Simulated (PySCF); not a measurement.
# Cd2: changing the method, part 3 of 3

PySCF 2.14.0; each run moves one setting of the base script, with the edits that it forces. Earlier steps stand in the parts before.

## 4. Olyp (RKS)

Run 2 changes functional: none (Hartree–Fock) → olyp; SCF type: RHF → RKS; step after the SCF: polarizability → analyze.

Input file input.py:

```python
from pyscf import gto, dft

mol = gto.M(
    atom='Cd 0 0 0; Cd 0 0 2.8',
    basis='lanl2dz',
    ecp={'Cd': 'lanl2dz'},
    charge=0,
    spin=0,
    verbose=4,
)
mf = dft.RKS(mol, xc='olyp')
mf.kernel()
mf.mulliken_pop()
mf.dip_moment()
print('orbital energies (hartree):', mf.mo_energy[..., max(0, mol.nelec[1]-3):mol.nelec[0]+3].round(4))
```

Command:

```sh
$ OMP_NUM_THREADS=1 python input.py
```

The log of the run:

```text
PySCF version 2.14.0

[INPUT] verbose = 4
[INPUT] num. atoms = 2
[INPUT] num. electrons = 24
[INPUT] charge = 0
[INPUT] spin (= nelec alpha-beta = 2S) = 0
[INPUT] symmetry False subgroup None
[INPUT] Mole.unit = angstrom
[INPUT] Symbol           X                Y                Z      unit          X                Y                Z       unit  Magmom
[INPUT]  1 Cd     0.000000000000   0.000000000000   0.000000000000 AA    0.000000000000   0.000000000000   0.000000000000 Bohr   0.0
[INPUT]  2 Cd     0.000000000000   0.000000000000   2.800000000000 AA    0.000000000000   0.000000000000   5.291233148782 Bohr   0.0

nuclear repulsion = 27.2148279901714
number of shells = 12
number of NR pGTOs = 64
number of NR cGTOs = 36
basis = lanl2dz
ecp = {'Cd': 'lanl2dz'}

******** <class 'pyscf.dft.rks.RKS'> ********
method = RKS
initial guess = minao
damping factor = 0
level_shift factor = 0
DIIS = <class 'pyscf.scf.diis.CDIIS'>
diis_start_cycle = 1
diis_space = 8
diis_damp = 0
SCF conv_tol = 1e-09
SCF conv_tol_grad = None
SCF max_cycles = 50
direct_scf = True
direct_scf_tol = 1e-13
XC library pyscf.dft.libxc version 7.0.0
    S. Lehtola, C. Steigemann, M. J.T. Oliveira, and M. A.L. Marques.,  SoftwareX 7, 1–5 (2018)
XC functionals = olyp
    N. C. Handy and A. J. Cohen.,  Mol. Phys. 99, 403 (2001)
    C. Lee, W. Yang, and R. G. Parr.,  Phys. Rev. B 37, 785 (1988)
    B. Miehlich, A. Savin, H. Stoll, and H. Preuss.,  Chem. Phys. Lett. 157, 200 (1989)
radial grids:
    Treutler-Ahlrichs [JCP 102, 346 (1995); DOI:10.1063/1.469408] (M4) radial grids

becke partition: Becke, JCP 88, 2547 (1988); DOI:10.1063/1.454033
pruning grids: <function nwchem_prune>
grids dens level: 3
symmetrized grids: False
atomic radii adjust function: <function treutler_atomic_radii_adjust>
small_rho_cutoff = 0
Set gradient conv threshold to 3.16228e-05
Initial guess from minao.
tot grids = 44784
init E= -92.8681237226743
  HOMO = -0.0527797185633207  LUMO = -0.00184058373679577  gap/eV = 1.38612
cycle= 1 E= -95.6866653406945  delta_E= -2.82  |g|= 2.14  |ddm|= 4.43
  HOMO = -0.278772578602598  LUMO = -0.146647531330751  gap/eV = 3.59531
cycle= 2 E= -96.2816957356514  delta_E= -0.595  |g|= 1.12  |ddm|= 5.11
  HOMO = -0.14824652838652  LUMO = -0.0537512806611965  gap/eV = 2.57135
cycle= 3 E= -96.6937808399163  delta_E= -0.412  |g|= 0.0781  |ddm|= 3.26
  HOMO = -0.148094270950843  LUMO = -0.0602562126986014  gap/eV = 2.39020
cycle= 4 E= -96.6969729804052  delta_E= -0.00319  |g|= 0.0284  |ddm|= 0.335
  HOMO = -0.14609973952996  LUMO = -0.0565719965897775  gap/eV = 2.43617
cycle= 5 E= -96.6975193185857  delta_E= -0.000546  |g|= 0.000453  |ddm|= 0.0912
  HOMO = -0.146197096979692  LUMO = -0.0566551770186501  gap/eV = 2.43656
cycle= 6 E= -96.6975194722623  delta_E= -1.54e-07  |g|= 1.21e-05  |ddm|= 0.00196
  HOMO = -0.146186328952017  LUMO = -0.0566487358836989  gap/eV = 2.43644
cycle= 7 E= -96.6975194724153  delta_E= -1.53e-10  |g|= 3.58e-06  |ddm|= 0.000187
  HOMO = -0.146187756548152  LUMO = -0.0566498609781888  gap/eV = 2.43645
Extra cycle  E= -96.6975194724179  delta_E= -2.61e-12  |g|= 3.08e-06  |ddm|= 3.15e-05
converged SCF energy = -96.6975194724179
 ** Mulliken pop  **
pop of  0 Cd 5s           0.58154
pop of  0 Cd 6s           1.26394
pop of  0 Cd 5px          0.00083
pop of  0 Cd 5py          0.00083
pop of  0 Cd 5pz          0.10529
pop of  0 Cd 6px          0.00023
pop of  0 Cd 6py          0.00023
pop of  0 Cd 6pz          0.04952
pop of  0 Cd 4dxy         1.80324
pop of  0 Cd 4dyz         1.79926
pop of  0 Cd 4dz^2        1.79884
pop of  0 Cd 4dxz         1.79926
pop of  0 Cd 4dx2-y2      1.80325
pop of  0 Cd 5dxy         0.19676
pop of  0 Cd 5dyz         0.19967
pop of  0 Cd 5dz^2        0.20087
pop of  0 Cd 5dxz         0.19967
pop of  0 Cd 5dx2-y2      0.19675
pop of  1 Cd 5s           0.58154
pop of  1 Cd 6s           1.26394
pop of  1 Cd 5px          0.00083
pop of  1 Cd 5py          0.00083
pop of  1 Cd 5pz          0.10529
pop of  1 Cd 6px          0.00023
pop of  1 Cd 6py          0.00023
pop of  1 Cd 6pz          0.04952
pop of  1 Cd 4dxy         1.80324
pop of  1 Cd 4dyz         1.79926
pop of  1 Cd 4dz^2        1.79884
pop of  1 Cd 4dxz         1.79926
pop of  1 Cd 4dx2-y2      1.80325
pop of  1 Cd 5dxy         0.19676
pop of  1 Cd 5dyz         0.19967
pop of  1 Cd 5dz^2        0.20087
pop of  1 Cd 5dxz         0.19967
pop of  1 Cd 5dx2-y2      0.19675
 ** Mulliken atomic charges  **
charge of    0Cd =     -0.00000
charge of    1Cd =      0.00000
Dipole moment(X, Y, Z, Debye):  0.00000, -0.00000,  0.00000
orbital energies (hartree): [-0.5664 -0.2364 -0.1462 -0.0566 -0.0566 -0.0358]
```

It took 0.68 s on 1 thread of AMD EPYC 9R45, shared host; peak memory 0.17 GiB.

Outcome: E(SCF) = -96.697519 Eh, 7 cycles, μ = 0.00 D.

## 5. MP2

Run 3 changes step after the SCF: polarizability → mp2.

Input file input.py:

```python
from pyscf import gto, scf, mp

mol = gto.M(
    atom='Cd 0 0 0; Cd 0 0 2.8',
    basis='lanl2dz',
    ecp={'Cd': 'lanl2dz'},
    charge=0,
    spin=0,
    verbose=4,
)
mf = scf.RHF(mol)
mf.kernel()
mp.MP2(mf).kernel()
mf.dip_moment()
print('orbital energies (hartree):', mf.mo_energy[..., max(0, mol.nelec[1]-3):mol.nelec[0]+3].round(4))
```

Command:

```sh
$ OMP_NUM_THREADS=1 python input.py
```

The log of the run:

```text
PySCF version 2.14.0

[INPUT] verbose = 4
[INPUT] num. atoms = 2
[INPUT] num. electrons = 24
[INPUT] charge = 0
[INPUT] spin (= nelec alpha-beta = 2S) = 0
[INPUT] symmetry False subgroup None
[INPUT] Mole.unit = angstrom
[INPUT] Symbol           X                Y                Z      unit          X                Y                Z       unit  Magmom
[INPUT]  1 Cd     0.000000000000   0.000000000000   0.000000000000 AA    0.000000000000   0.000000000000   0.000000000000 Bohr   0.0
[INPUT]  2 Cd     0.000000000000   0.000000000000   2.800000000000 AA    0.000000000000   0.000000000000   5.291233148782 Bohr   0.0

nuclear repulsion = 27.2148279901714
number of shells = 12
number of NR pGTOs = 64
number of NR cGTOs = 36
basis = lanl2dz
ecp = {'Cd': 'lanl2dz'}

******** <class 'pyscf.scf.hf.RHF'> ********
method = RHF
initial guess = minao
damping factor = 0
level_shift factor = 0
DIIS = <class 'pyscf.scf.diis.CDIIS'>
diis_start_cycle = 1
diis_space = 8
diis_damp = 0
SCF conv_tol = 1e-09
SCF conv_tol_grad = None
SCF max_cycles = 50
direct_scf = True
direct_scf_tol = 1e-13
Set gradient conv threshold to 3.16228e-05
Initial guess from minao.
init E= -88.8787494413873
  HOMO = -0.0633644352282115  LUMO = 0.0736004637299115  gap/eV = 3.72700
cycle= 1 E= -92.9131936766767  delta_E= -4.03  |g|= 0.971  |ddm|= 3.98
  HOMO = -0.269184525014731  LUMO = -0.00498616771432933  gap/eV = 7.18920
cycle= 2 E= -93.0960833559444  delta_E= -0.183  |g|= 0.303  |ddm|= 1.56
  HOMO = -0.227117046468764  LUMO = 0.0199300394894385  gap/eV = 6.72249
cycle= 3 E= -93.1196016711479  delta_E= -0.0235  |g|= 0.00753  |ddm|= 0.43
  HOMO = -0.22723839671727  LUMO = 0.0198165565993473  gap/eV = 6.72271
cycle= 4 E= -93.1196393803401  delta_E= -3.77e-05  |g|= 0.00159  |ddm|= 0.026
  HOMO = -0.226906113536778  LUMO = 0.0197152433269211  gap/eV = 6.71091
cycle= 5 E= -93.1196437251999  delta_E= -4.34e-06  |g|= 0.000317  |ddm|= 0.0148
  HOMO = -0.226853691104445  LUMO = 0.019742897878014  gap/eV = 6.71023
cycle= 6 E= -93.1196438714689  delta_E= -1.46e-07  |g|= 8.18e-05  |ddm|= 0.00316
  HOMO = -0.22685581127824  LUMO = 0.0197266408600844  gap/eV = 6.70985
cycle= 7 E= -93.1196438799648  delta_E= -8.5e-09  |g|= 8.8e-06  |ddm|= 0.000726
  HOMO = -0.226854197317988  LUMO = 0.0197279142760143  gap/eV = 6.70984
cycle= 8 E= -93.1196438800308  delta_E= -6.6e-11  |g|= 2.1e-06  |ddm|= 2.69e-05
  HOMO = -0.226854061000869  LUMO = 0.0197280883114528  gap/eV = 6.70984
Extra cycle  E= -93.1196438800331  delta_E= -2.25e-12  |g|= 7.11e-07  |ddm|= 3.14e-06
converged SCF energy = -93.1196438800331

******** <class 'pyscf.mp.mp2.RMP2'> ********
nocc = 12, nmo = 36
E(RMP2) = -93.2876580736748  E_corr = -0.168014193641752
E(SCS-RMP2) = -93.2871917960768  E_corr = -0.16754791604375
E_corr(same-spin) = -0.0393105188380999
E_corr(oppo-spin) = -0.128703674803653
Dipole moment(X, Y, Z, Debye):  0.00000, -0.00000, -0.00000
orbital energies (hartree): [-0.7209 -0.3599 -0.2269  0.0197  0.0197  0.0341]
```

It took 0.5 s on 1 thread of AMD EPYC 9R45, shared host.

Result: E(SCF) = -93.119644 Eh (no change), 8 cycles, E(MP2) − E(SCF) = -0.16801 Eh, μ = 0.00 D (of the SCF density).

## 6. Population analysis

Run 4 changes step after the SCF: polarizability → analyze.

Input file input.py:

```python
from pyscf import gto, scf

mol = gto.M(
    atom='Cd 0 0 0; Cd 0 0 2.8',
    basis='lanl2dz',
    ecp={'Cd': 'lanl2dz'},
    charge=0,
    spin=0,
    verbose=4,
)
mf = scf.RHF(mol)
mf.kernel()
mf.mulliken_pop()
mf.dip_moment()
print('orbital energies (hartree):', mf.mo_energy[..., max(0, mol.nelec[1]-3):mol.nelec[0]+3].round(4))
```

Command:

```sh
$ OMP_NUM_THREADS=1 python input.py
```

The log of the run:

```text
PySCF version 2.14.0

[INPUT] verbose = 4
[INPUT] num. atoms = 2
[INPUT] num. electrons = 24
[INPUT] charge = 0
[INPUT] spin (= nelec alpha-beta = 2S) = 0
[INPUT] symmetry False subgroup None
[INPUT] Mole.unit = angstrom
[INPUT] Symbol           X                Y                Z      unit          X                Y                Z       unit  Magmom
[INPUT]  1 Cd     0.000000000000   0.000000000000   0.000000000000 AA    0.000000000000   0.000000000000   0.000000000000 Bohr   0.0
[INPUT]  2 Cd     0.000000000000   0.000000000000   2.800000000000 AA    0.000000000000   0.000000000000   5.291233148782 Bohr   0.0

nuclear repulsion = 27.2148279901714
number of shells = 12
number of NR pGTOs = 64
number of NR cGTOs = 36
basis = lanl2dz
ecp = {'Cd': 'lanl2dz'}

******** <class 'pyscf.scf.hf.RHF'> ********
method = RHF
initial guess = minao
damping factor = 0
level_shift factor = 0
DIIS = <class 'pyscf.scf.diis.CDIIS'>
diis_start_cycle = 1
diis_space = 8
diis_damp = 0
SCF conv_tol = 1e-09
SCF conv_tol_grad = None
SCF max_cycles = 50
direct_scf = True
direct_scf_tol = 1e-13
Set gradient conv threshold to 3.16228e-05
Initial guess from minao.
init E= -88.8787494413873
  HOMO = -0.0633644352282115  LUMO = 0.0736004637299115  gap/eV = 3.72700
cycle= 1 E= -92.9131936766767  delta_E= -4.03  |g|= 0.971  |ddm|= 3.98
  HOMO = -0.269184525014731  LUMO = -0.00498616771432933  gap/eV = 7.18920
cycle= 2 E= -93.0960833559444  delta_E= -0.183  |g|= 0.303  |ddm|= 1.56
  HOMO = -0.227117046468764  LUMO = 0.0199300394894385  gap/eV = 6.72249
cycle= 3 E= -93.1196016711479  delta_E= -0.0235  |g|= 0.00753  |ddm|= 0.43
  HOMO = -0.22723839671727  LUMO = 0.0198165565993473  gap/eV = 6.72271
cycle= 4 E= -93.1196393803401  delta_E= -3.77e-05  |g|= 0.00159  |ddm|= 0.026
  HOMO = -0.226906113536778  LUMO = 0.0197152433269211  gap/eV = 6.71091
cycle= 5 E= -93.1196437251999  delta_E= -4.34e-06  |g|= 0.000317  |ddm|= 0.0148
  HOMO = -0.226853691104445  LUMO = 0.019742897878014  gap/eV = 6.71023
cycle= 6 E= -93.1196438714689  delta_E= -1.46e-07  |g|= 8.18e-05  |ddm|= 0.00316
  HOMO = -0.22685581127824  LUMO = 0.0197266408600844  gap/eV = 6.70985
cycle= 7 E= -93.1196438799648  delta_E= -8.5e-09  |g|= 8.8e-06  |ddm|= 0.000726
  HOMO = -0.226854197317988  LUMO = 0.0197279142760143  gap/eV = 6.70984
cycle= 8 E= -93.1196438800308  delta_E= -6.6e-11  |g|= 2.1e-06  |ddm|= 2.69e-05
  HOMO = -0.226854061000869  LUMO = 0.0197280883114528  gap/eV = 6.70984
Extra cycle  E= -93.1196438800331  delta_E= -2.25e-12  |g|= 7.11e-07  |ddm|= 3.14e-06
converged SCF energy = -93.1196438800331
 ** Mulliken pop  **
pop of  0 Cd 5s           0.57426
pop of  0 Cd 6s           1.27164
pop of  0 Cd 5px          0.00107
pop of  0 Cd 5py          0.00107
pop of  0 Cd 5pz          0.09162
pop of  0 Cd 6px          0.00031
pop of  0 Cd 6py          0.00031
pop of  0 Cd 6pz          0.06299
pop of  0 Cd 4dxy         1.76292
pop of  0 Cd 4dyz         1.75744
pop of  0 Cd 4dz^2        1.75635
pop of  0 Cd 4dxz         1.75744
pop of  0 Cd 4dx2-y2      1.76292
pop of  0 Cd 5dxy         0.23708
pop of  0 Cd 5dyz         0.24119
pop of  0 Cd 5dz^2        0.24315
pop of  0 Cd 5dxz         0.24119
pop of  0 Cd 5dx2-y2      0.23708
pop of  1 Cd 5s           0.57426
pop of  1 Cd 6s           1.27164
pop of  1 Cd 5px          0.00107
pop of  1 Cd 5py          0.00107
pop of  1 Cd 5pz          0.09162
pop of  1 Cd 6px          0.00031
pop of  1 Cd 6py          0.00031
pop of  1 Cd 6pz          0.06299
pop of  1 Cd 4dxy         1.76292
pop of  1 Cd 4dyz         1.75744
pop of  1 Cd 4dz^2        1.75635
pop of  1 Cd 4dxz         1.75744
pop of  1 Cd 4dx2-y2      1.76292
pop of  1 Cd 5dxy         0.23708
pop of  1 Cd 5dyz         0.24119
pop of  1 Cd 5dz^2        0.24315
pop of  1 Cd 5dxz         0.24119
pop of  1 Cd 5dx2-y2      0.23708
 ** Mulliken atomic charges  **
charge of    0Cd =      0.00000
charge of    1Cd =     -0.00000
Dipole moment(X, Y, Z, Debye):  0.00000, -0.00000, -0.00000
orbital energies (hartree): [-0.7209 -0.3599 -0.2269  0.0197  0.0197  0.0341]
```

Run time: 0.41 s. Hardware: 1 thread of AMD EPYC 9R45, shared host.

This run: E(SCF) = -93.119644 Eh (no change), 8 cycles, μ = 0.00 D.

## 7. Stability test

Run 5 changes step after the SCF: polarizability → stability.

Input file input.py:

```python
from pyscf import gto, scf

mol = gto.M(
    atom='Cd 0 0 0; Cd 0 0 2.8',
    basis='lanl2dz',
    ecp={'Cd': 'lanl2dz'},
    charge=0,
    spin=0,
    verbose=4,
)
mf = scf.RHF(mol)
mf.kernel()
mf.stability(internal=True, external=True)
mf.dip_moment()
print('orbital energies (hartree):', mf.mo_energy[..., max(0, mol.nelec[1]-3):mol.nelec[0]+3].round(4))
```

Command:

```sh
$ OMP_NUM_THREADS=1 python input.py
```

The log of the run:

```text
PySCF version 2.14.0

[INPUT] verbose = 4
[INPUT] num. atoms = 2
[INPUT] num. electrons = 24
[INPUT] charge = 0
[INPUT] spin (= nelec alpha-beta = 2S) = 0
[INPUT] symmetry False subgroup None
[INPUT] Mole.unit = angstrom
[INPUT] Symbol           X                Y                Z      unit          X                Y                Z       unit  Magmom
[INPUT]  1 Cd     0.000000000000   0.000000000000   0.000000000000 AA    0.000000000000   0.000000000000   0.000000000000 Bohr   0.0
[INPUT]  2 Cd     0.000000000000   0.000000000000   2.800000000000 AA    0.000000000000   0.000000000000   5.291233148782 Bohr   0.0

nuclear repulsion = 27.2148279901714
number of shells = 12
number of NR pGTOs = 64
number of NR cGTOs = 36
basis = lanl2dz
ecp = {'Cd': 'lanl2dz'}

******** <class 'pyscf.scf.hf.RHF'> ********
method = RHF
initial guess = minao
damping factor = 0
level_shift factor = 0
DIIS = <class 'pyscf.scf.diis.CDIIS'>
diis_start_cycle = 1
diis_space = 8
diis_damp = 0
SCF conv_tol = 1e-09
SCF conv_tol_grad = None
SCF max_cycles = 50
direct_scf = True
direct_scf_tol = 1e-13
Set gradient conv threshold to 3.16228e-05
Initial guess from minao.
init E= -88.8787494413873
  HOMO = -0.0633644352282115  LUMO = 0.0736004637299115  gap/eV = 3.72700
cycle= 1 E= -92.9131936766767  delta_E= -4.03  |g|= 0.971  |ddm|= 3.98
  HOMO = -0.269184525014731  LUMO = -0.00498616771432933  gap/eV = 7.18920
cycle= 2 E= -93.0960833559444  delta_E= -0.183  |g|= 0.303  |ddm|= 1.56
  HOMO = -0.227117046468764  LUMO = 0.0199300394894385  gap/eV = 6.72249
cycle= 3 E= -93.1196016711479  delta_E= -0.0235  |g|= 0.00753  |ddm|= 0.43
  HOMO = -0.22723839671727  LUMO = 0.0198165565993473  gap/eV = 6.72271
cycle= 4 E= -93.1196393803401  delta_E= -3.77e-05  |g|= 0.00159  |ddm|= 0.026
  HOMO = -0.226906113536778  LUMO = 0.0197152433269211  gap/eV = 6.71091
cycle= 5 E= -93.1196437251999  delta_E= -4.34e-06  |g|= 0.000317  |ddm|= 0.0148
  HOMO = -0.226853691104445  LUMO = 0.019742897878014  gap/eV = 6.71023
cycle= 6 E= -93.1196438714689  delta_E= -1.46e-07  |g|= 8.18e-05  |ddm|= 0.00316
  HOMO = -0.22685581127824  LUMO = 0.0197266408600844  gap/eV = 6.70985
cycle= 7 E= -93.1196438799648  delta_E= -8.5e-09  |g|= 8.8e-06  |ddm|= 0.000726
  HOMO = -0.226854197317988  LUMO = 0.0197279142760143  gap/eV = 6.70984
cycle= 8 E= -93.1196438800308  delta_E= -6.6e-11  |g|= 2.1e-06  |ddm|= 2.69e-05
  HOMO = -0.226854061000869  LUMO = 0.0197280883114528  gap/eV = 6.70984
Extra cycle  E= -93.1196438800331  delta_E= -2.25e-12  |g|= 7.11e-07  |ddm|= 3.14e-06
converged SCF energy = -93.1196438800331
rhf_internal: lowest eigs of H = [0.42799024 0.42799104 0.70751904]
<class 'pyscf.scf.hf.RHF'> wavefunction is stable in the internal stability analysis
rhf_real2complex: lowest eigs of H = [0.07844522 0.07844684 0.11059967]
<class 'pyscf.scf.hf.RHF'> wavefunction is stable in the real -> complex stability analysis
rhf_external: lowest eigs of H = [-0.01269236  0.00619636  0.00620662]
<class 'pyscf.scf.hf.RHF'> wavefunction has an RHF/RKS -> UHF/UKS instability
Dipole moment(X, Y, Z, Debye):  0.00000, -0.00000, -0.00000
orbital energies (hartree): [-0.7209 -0.3599 -0.2269  0.0197  0.0197  0.0341]
```

It took 0.49 s on 1 thread of AMD EPYC 9R45, shared host.

Outcome: E(SCF) = -93.119644 Eh (no change), 8 cycles, μ = 0.00 D, internal stable; real -> complex stable; RHF/RKS -> UHF/UKS unstable.

## 8. Comparison

The summary covers parts 1 to 3.

| run | E(SCF) (hartree) | from base (eV) | cycles | gap (eV) | after the SCF |
| --- | --- | --- | --- | --- | --- |
| base | -93.119644 | 0 | 8 | 6.71 | n/a |
| CASSCF | -93.119644 | 0.0000 | 8 | 6.71 | CASSCF correlation -1.354 eV |
| olyp (RKS) | -96.697519 | not comparable | 7 | 2.44 | n/a |
| MP2 | -93.119644 | 0.0000 | 8 | 6.71 | MP2 correlation -4.572 eV |
| population analysis | -93.119644 | 0.0000 | 8 | 6.71 | n/a |
| stability test | -93.119644 | 0.0000 | 8 | 6.71 | unstable: RHF/RKS -> UHF/UKS |

Wall time on 1 thread of AMD EPYC 9R45, shared host, start-up included: base 0.47 s; CASSCF 4.2 s; olyp (RKS) 0.68 s; MP2 0.5 s; population analysis 0.41 s; stability test 0.49 s.

In words: A lower total energy from another functional means nothing by itself. The dearest run is “CASSCF”, at 4.2 s against 0.47 s.
